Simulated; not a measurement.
# LiTiCl3: trial inputs, part 2 of 2

The task: vary one input for LiTiCl3 at random, run each variation, and where one fails, undo its changes one group at a time.

DFT PBE, scalar-relativistic, plane waves, PAW for the reference; the trials change it, as their inputs show.

These settings were drawn at random to show what each does; none of the numbers is a converged property of the crystal.

The input of step 2, to which the differences refer:

```yaml
crystal:
  lattice:
    - [5.05918, 0.0, 0.0]
    - [0.0, 5.05918, 0.0]
    - [0.0, 0.0, 4.860325]
  atoms:
    - { symbol: Li, position: [0.5, 0.5, 0.5] }
    - { symbol: Ti, position: [0.0, 0.0, 0.5], spin: 1.0 }
    - { symbol: Cl, position: [0.0, 0.5, 0.5] }
    - { symbol: Cl, position: [0.5, 0.0, 0.5] }
    - { symbol: Cl, position: [0.0, 0.0, 0.0] }
basis:
  ecutwfc: 420
kpoints:
  mp_grid: { grid: [4, 4, 4] }
hamiltonian:
  xc: pbe
scf:
  occupations: { method: gaussian, width: 0.1 }
  lower_state_search: "off"
output:
  forces: true
  stress: true
  eigenvalues: true
  populations: true
magnetization:
  spin_polarized: true
```

## Step 7: Trial 4, with the occupations set back

input.yaml

```yaml
crystal:
  lattice:
    - [5.05918, 0.0, 0.0]
    - [0.0, 5.05918, 0.0]
    - [0.0, 0.0, 4.860325]
  atoms:
    - { symbol: Li, position: [0.5, 0.5, 0.5] }
    - { symbol: Ti, position: [0.0, 0.0, 0.5], spin: 1.57 }
    - { symbol: Cl, position: [0.0, 0.5, 0.5] }
    - { symbol: Cl, position: [0.5, 0.0, 0.5] }
    - { symbol: Cl, position: [0.0, 0.0, 0.0] }
basis:
  ecutwfc: 420
kpoints:
  mp_grid: { grid: [1, 1, 1] }
hamiltonian:
  xc: pbesol
scf:
  occupations: { method: gaussian, width: 0.1 }
  lower_state_search: "off"
  algorithm: density_mixing
  max_iter: 300
output:
  forces: true
  stress: true
  eigenvalues: true
  populations: true
magnetization:
  spin_polarized: true
```

On the command line:

```sh
dft run input.yaml --threads 1 --pin off --max-ram 1331MiB --backend cpu --events-out ev --progress --plain --runs-dir out
```

Standard output:

```text
Warning: RAYON_NUM_THREADS=1 ignored (pool sized by the plan → 1); use --threads N
Engine: dft, x86_64-unknown-linux-gnu
Pseudopotentials: kind: paw
Pseudopotential: Li, paw, valence charge 3, recommended cutoff 420 eV (normal), Li.paw
Pseudopotential: Ti, paw, valence charge 12, recommended cutoff 420 eV (normal), Ti.paw
Pseudopotential: Cl, paw, valence charge 7, recommended cutoff 420 eV (normal), Cl.paw
Functional definition: PBEsol
  exchange = pbesol_x
  correlation = pbesol_c
Crystal: 5 atoms, lattice volume = 124.401 Å³
Basis set: ecut = 420 eV, 2445 PW (Γ), exchange–correlation on 72×72×72 points (8 copies of the dense FFT grid, shifted against one another)
Bands: 24, of which v1, the nominal top of the filled ones, is band 18 counted from 1 (17 counted from 0)
Symmetry: 16 space group operations
Space group: P4/mmm (ITA 123), of the structure as read, at distance tolerance 5.0e-5 Å
Magnetic group: BNS 123.339 (UNI 999), of the structure as read, at distance tolerance 5.0e-5 Å
k-points: 1
Non-local potential: Li, projectors of the file, l = 0: 3, l = 1: 2, l = 2: 1
Non-local potential: Ti, projectors of the file, l = 0: 3, l = 1: 2, l = 2: 3, l = 3: 1
Non-local potential: Cl, projectors of the file, l = 0: 2, l = 1: 2, l = 2: 2
PAW form: soft (Blöchl's): semilocal exchange-correlation on the pseudo side does not see the compensation charge
PAW frozen core: Ti, regenerated for the run's functional, and the local potential with it (the file was generated under x = pbe(κ = 0.804, μ = 0.2195149727645171), c = pbe(β = 0.06672455060314922))
PAW frozen core: Cl, regenerated for the run's functional, and the local potential with it (the file was generated under x = pbe(κ = 0.804, μ = 0.2195149727645171), c = pbe(β = 0.06672455060314922))
PAW one-centre angular grid: Li, 110 points (default); XC on 64 Gauss nodes
PAW one-centre angular grid: Ti, 590 points (default); XC on 64 Gauss nodes
PAW one-centre angular grid: Cl, 110 points (default); XC on 64 Gauss nodes
Initial density: superposition of atomic densities (chi_scale 0.1, normalization cell, long waves kept (reshape's long-wave potential 0.01 eV rms))
Starting moments: Σ|m| = 1.57 μB on 1 of 5 sites
Initial wavefunctions: pseudopotential atomic-orbital guess
Functional: x = pbesol(κ = 0.804, μ = 0.12345679012345678), c = pbesol(β = 0.046)
SCF iter   1: F=—  HF=-5865.423536 eV  |F-HF|=—  |Δ(HF+E_count)|=         —  Δρ=1.70e-1 (↑1.70e-1 ↓7.35e-2)  dr2=1.24e2  dr2_m=3.92e0  M=4.250 μB ∫|m|=4.251 μB  β_m=1.00  ethr=3.10e-3  ⟨swp⟩=5.0  Hψ=211  notcnv=0
preconditioner: auto → Kerker (q_TF=auto, 2.219 Å⁻¹)  [metal: Δε(μ)=0.081 eV  Ē_g=6.045 eV  σ=0.100 eV  W_gap=0.39  n_scr=26 (ndim 8)  ℏωp=17.0 eV  f_vac=0.106  D(μ)=17.11/eV (n_scr^D=254)]
spin=Collinear: Kerker preconditioning applied to the charge; magnetization (m = ρ↑ − ρ↓) channel mixes plain (no charge-response kernel on spin).
SCF iter   2: F=—  HF=-5863.484522 eV  |F-HF|=—  |Δ(HF+E_count)|=    1.94e0  Δρ=7.66e-2 (↑7.66e-2 ↓3.09e-2)  dr2=6.87e0  dr2_m=2.51e0  M=2.000 μB ∫|m|=2.026 μB  β_m=0.30  ethr=3.10e-3  ⟨swp⟩=3.5  Hψ=147  notcnv=0
preconditioner: auto → Resta (q_TF=auto, 2.219 Å⁻¹)  ε∞=4.8  [insulator: Δε(μ)=0.123 eV  Ē_g=8.365 eV  σ=0.100 eV  W_gap=0.60  n_scr=26 (ndim 8)  ℏωp=16.3 eV  f_vac=0.084  D(μ)=10.72/eV (n_scr^D=138)  ε∞_Penn≈4.8]
spin=Collinear: Resta preconditioning applied to the charge; magnetization (m = ρ↑ − ρ↓) channel mixes plain (no charge-response kernel on spin).
SCF iter   3: F=—  HF=-5862.714857 eV  |F-HF|=—  |Δ(HF+E_count)|=   7.70e-1  Δρ=5.02e-2 (↑5.02e-2 ↓2.14e-2)  dr2=3.51e0  dr2_m=1.07e0  M=2.000 μB ∫|m|=2.042 μB  β_m=0.30  ethr=3.10e-3  ⟨swp⟩=2.5  Hψ=107  notcnv=0
SCF iter   4: F=—  HF=-5861.897961 eV  |F-HF|=—  |Δ(HF+E_count)|=   8.17e-1  Δρ=2.17e-2 (↑2.17e-2 ↓1.76e-2)  dr2=2.85e-1  dr2_m=3.57e-1  M=2.000 μB ∫|m|=2.071 μB  β_m=0.30  ethr=3.10e-3  ⟨swp⟩=3.0  Hψ=119  notcnv=0  defer=1
SCF iter   5: F=—  HF=-5861.980310 eV  |F-HF|=—  |Δ(HF+E_count)|=   8.23e-2  Δρ=1.60e-2 (↑1.60e-2 ↓1.09e-2)  dr2=1.83e-1  dr2_m=1.87e-1  M=2.000 μB ∫|m|=2.070 μB  β_m=0.30  ethr=7.91e-4  ⟨swp⟩=2.5  Hψ=99  notcnv=0  defer=1
SCF iter   6: F=—  HF=-5862.021891 eV  |F-HF|=—  |Δ(HF+E_count)|=   4.16e-2  Δρ=9.33e-3 (↑9.33e-3 ↓8.40e-3)  dr2=4.35e-2  dr2_m=7.30e-2  M=2.000 μB ∫|m|=2.076 μB  β_m=1.00  ethr=5.08e-4  ⟨swp⟩=2.0  Hψ=77  notcnv=0  defer=1
SCF iter   7: F=—  HF=-5862.070841 eV  |F-HF|=—  |Δ(HF+E_count)|=   4.90e-2  Δρ=7.36e-3 (↑7.36e-3 ↓2.33e-3)  dr2=1.96e-2  dr2_m=2.48e-2  M=2.000 μB ∫|m|=2.079 μB  β_m=1.00  ethr=1.21e-4  ⟨swp⟩=2.5  Hψ=109  notcnv=0  defer=2
SCF iter   8: F=—  HF=-5862.117565 eV  |F-HF|=—  |Δ(HF+E_count)|=   4.67e-2  Δρ=7.49e-3 (↑7.49e-3 ↓1.80e-3)  dr2=4.38e-2  dr2_m=9.70e-3  M=2.000 μB ∫|m|=2.080 μB  β_m=1.00  ethr=5.45e-5  ⟨swp⟩=2.0  Hψ=90  notcnv=0  defer=2
SCF iter   9: F=—  HF=-5862.119783 eV  |F-HF|=—  |Δ(HF+E_count)|=   2.22e-3  Δρ=3.82e-3 (↑3.82e-3 ↓2.48e-3)  dr2=2.24e-2  dr2_m=7.55e-4  M=2.000 μB ∫|m|=2.079 μB  β_m=1.00  ethr=5.45e-5  ⟨swp⟩=2.0  Hψ=77  notcnv=0  defer=2
SCF iter  10: F=—  HF=-5862.117932 eV  |F-HF|=—  |Δ(HF+E_count)|=   1.85e-3  Δρ=1.13e-3 (↑1.13e-3 ↓8.48e-4)  dr2=3.16e-3  dr2_m=6.36e-5  M=2.000 μB ∫|m|=2.078 μB  β_m=1.00  ethr=5.45e-5  ⟨swp⟩=2.0  Hψ=88  notcnv=0  defer=2
SCF iter  11: F=—  HF=-5862.121185 eV  |F-HF|=—  |Δ(HF+E_count)|=   3.25e-3  Δρ=6.82e-4 (↑6.82e-4 ↓4.85e-4)  dr2=1.33e-3  dr2_m=2.39e-5  M=2.000 μB ∫|m|=2.078 μB  β_m=1.00  ethr=8.77e-6  ⟨swp⟩=1.0  Hψ=46  notcnv=0  defer=2
SCF iter  12: F=—  HF=-5862.122511 eV  |F-HF|=—  |Δ(HF+E_count)|=   1.33e-3  Δρ=9.84e-5 (↑9.84e-5 ↓8.04e-5)  dr2=3.41e-5  dr2_m=1.08e-6  M=2.000 μB ∫|m|=2.079 μB  β_m=0.30  ethr=3.69e-6  ⟨swp⟩=2.0  Hψ=77  notcnv=0  defer=2
SCF iter  13: F=—  HF=-5862.123357 eV  |F-HF|=—  |Δ(HF+E_count)|=   8.45e-4  Δρ=1.01e-4 (↑1.01e-4 ↓6.03e-5)  dr2=1.80e-5  dr2_m=7.94e-7  M=2.000 μB ∫|m|=2.079 μB  β_m=1.00  ethr=9.47e-8  ⟨swp⟩=2.5  Hψ=85  notcnv=0  defer=2
SCF iter  14: F=—  HF=-5862.123770 eV  |F-HF|=—  |Δ(HF+E_count)|=   4.13e-4  Δρ=4.88e-5 (↑4.87e-5 ↓4.88e-5)  dr2=6.27e-6  dr2_m=8.83e-8  M=2.000 μB ∫|m|=2.079 μB  β_m=0.30  ethr=4.99e-8  ⟨swp⟩=2.0  Hψ=81  notcnv=0  defer=2
Mixer restart at iter 14: flushing history
spin-set hold released at iteration 14 (settled: charge residual and site-moment steps within their bounds): the magnetisation degrees of freedom join the quasi-Newton model from the next iteration; the mixer history was flushed
SCF iter  15: F=—  HF=-5862.123992 eV  |F-HF|=—  |Δ(HF+E_count)|=   2.22e-4  Δρ=3.76e-5 (↑1.69e-5 ↓3.76e-5)  dr2=2.11e-6  dr2_m=4.35e-7  M=2.000 μB ∫|m|=2.079 μB  β_m=0.65  ethr=1.74e-8  ⟨swp⟩=2.0  Hψ=71  notcnv=0  defer=2
SCF iter  16: F=—  HF=-5862.124226 eV  |F-HF|=—  |Δ(HF+E_count)|=   2.34e-4  Δρ=2.69e-5 (↑2.69e-5 ↓9.00e-6)  dr2=2.87e-7  dr2_m=3.12e-7  M=2.000 μB ∫|m|=2.079 μB  β_m=0.73  ethr=5.87e-9  ⟨swp⟩=2.5  Hψ=84  notcnv=0  defer=2
SCF iter  17: F=—  HF=-5862.124829 eV  |F-HF|=—  |Δ(HF+E_count)|=   6.02e-4  Δρ=8.27e-6 (↑8.27e-6 ↓6.92e-6)  dr2=1.55e-7  dr2_m=1.62e-8  M=2.000 μB ∫|m|=2.079 μB  β_m=0.73  ethr=2.78e-10  ⟨swp⟩=8.5  Hψ=249  notcnv=0
SCF iter  18: F=-5862.124829 eV  HF=-5862.124829 eV  |F-HF|=7.99e-9  |Δ(HF+E_count)|=   1.38e-8  Δρ=2.79e-6 (↑2.67e-6 ↓2.79e-6)  dr2=2.82e-8  dr2_m=2.43e-9  M=2.000 μB ∫|m|=2.079 μB  ethr=2.78e-10  ⟨swp⟩=4.5  Hψ=169  notcnv=0
SCF 1 converged in 18 iterations: F = -5862.124829 eV  dr2 = 2.82e-8
SCF converged after 18 iterations
Magnetization: 2.0000 μB (19.0000 up, 17.0000 down)
Absolute magnetization: 2.0762 μB (∫|ρ↑−ρ↓|, with the PAW one-centre terms)
Spin contamination: 0.0019 ħ² per cell (⟨S²⟩ above its minimum at these occupations)
Per-site moments (μB) at R_I (Å): [(0.0016547312690627764, 1.0434558749999998), (1.4392923998772276, 1.00244203125), (-0.0009049602656986491, 1.0434558749999998), (-0.000904960265698519, 1.0434558749999998), (-0.006224138404867251, 1.00244203125)]
Free energy (F): -5862.124829 eV
Harris-Foulkes:  -5862.124829 eV  (|F-HF|=7.99e-9)
Internal energy: -5862.067808 eV  (E = F + TS)
E sigma→0 (E₀):  -5862.096319 eV
Entropy (-TS):   -0.057020 eV (-11.404 meV/atom)
Fermi energy:    2.610595 eV
--- Per-component energies (eV) ---
  E_band       = -437.192483
  E_kinetic    = 784.354767
  E_local      = -2678.039985  (includes V_loc(G=0)·N_el)
  E_nonlocal   = 65.279470
  E_hartree    = 1033.212691
  E_xc         = -425.398810
  E_vxc        = -499.640847  (∫ρ·V_xc dr)
  E_paw        = -2969.604394  (= ΣΔE_a)
  E_vpaw       = -175.565566  (= ΣTr[D̂ρ^β])
  E_aug_tail   = 0.000386  (compensation charges beyond the density's cutoff)
  E_ewald      = -1672.246614
  E_core_change = 0.374681  (= ΣΔE_core)
  E_smearing   = -0.057020  (= −TS)
  E_closure    = 0.000000  (closes the sum)
  Σ components = -5862.124829   (vs F -5862.124829, Δ=0.00e0)
--- Forces (eV/Å), atoms counted from 1 ---
  atom   1  Li    -0.00000000     0.00000000     0.00000000
  atom   2  Ti    -0.00000000     0.00000000     0.00000000
  atom   3  Cl     0.00000000     0.00000000     0.00000000
  atom   4  Cl     0.00000000     0.00000000     0.00000000
  atom   5  Cl     0.00000000     0.00000000     0.00000000
  max |Σ_I F_I| component: 1.45e-26 eV/Å
--- Stress (GPa, compression-positive) ---
        4.798329       0.000000       0.000000
        0.000000       4.798329       0.000000
        0.000000       0.000000      12.310595
  P = ⅓ Tr σ = 7.3024 GPa (73.024 kbar)
--- Band table (eV) ---
  k-point 0 ↑: bands = ["-55.1233", "-42.4446", "-31.5647", "-31.4155", "-31.4155", "-12.1385", "-11.5370", "-10.7737", "-1.5724", "-1.5724", "-0.9129", "0.2486", "0.2486", "0.8409", "1.2685", "1.6721", "1.6721", "2.4144", "2.6103", "2.6103", "3.6700", "3.7858", "6.5928", "7.4791"]
  k-point 0 ↓: bands = ["-53.5910", "-42.4450", "-30.2569", "-29.7605", "-29.7605", "-12.0911", "-11.5265", "-10.7548", "-1.4082", "-1.4082", "-0.7812", "0.2853", "0.2853", "0.8475", "1.2968", "1.6853", "1.6853", "4.1730", "4.1730", "4.4719", "4.5617", "4.6122", "6.7576", "8.2768"]
--- Löwdin populations: 5 sites ---
  site symbol       q [e]    m [muB]
     0     Li      2.2156    -0.0005
     1     Ti     10.5576     1.9876
     2     Cl      7.6759    -0.0103
     3     Cl      7.6759    -0.0103
     4     Cl      7.6612    -0.0116
  spilling = 0.005940 (of n_electrons = 36.000000)
```

It took 2.7 s on 1 thread of an x86-64 CPU, shared host; peak memory 0.38 GiB.

The run converges in 18 SCF iterations on 1 irreducible k-points: pressure 7.30 GPa, no gap on the mesh, cell moment 2.00 μB. It warns that the state wasn't tested for a lower one.

## Step 8: Results

The summary covers parts 1 to 2.

| trial | keys drawn | first outcome | set back | last run, energy against the reference (per atom) | its CPU time |
| --- | --- | --- | --- | --- | --- |
| 1 | the SCF limits, the k-points, the occupations | converged | none | -41.1 meV | 3.3 s |
| 2 | the structure, the k-points, the occupations | converged | none | n/a | 2.7 s |
| 3 | the wavefunction cutoff, the SCF limits, the k-points, the occupations, the outputs asked, the solver | converged | none | 836 meV | 2.7 s |
| 4 | the SCF limits, the k-points, the occupations, the solver, the functional | refused | the occupations | n/a | 2.7 s |

Of the 4 drawn inputs in this table 3 converged at once. Energies (at zero smearing) are compared only where functional, U, dispersion, potentials, charge, fields and number of atoms are the reference's. These settings were drawn at random to show what each does; none of the numbers is a converged property of the crystal.
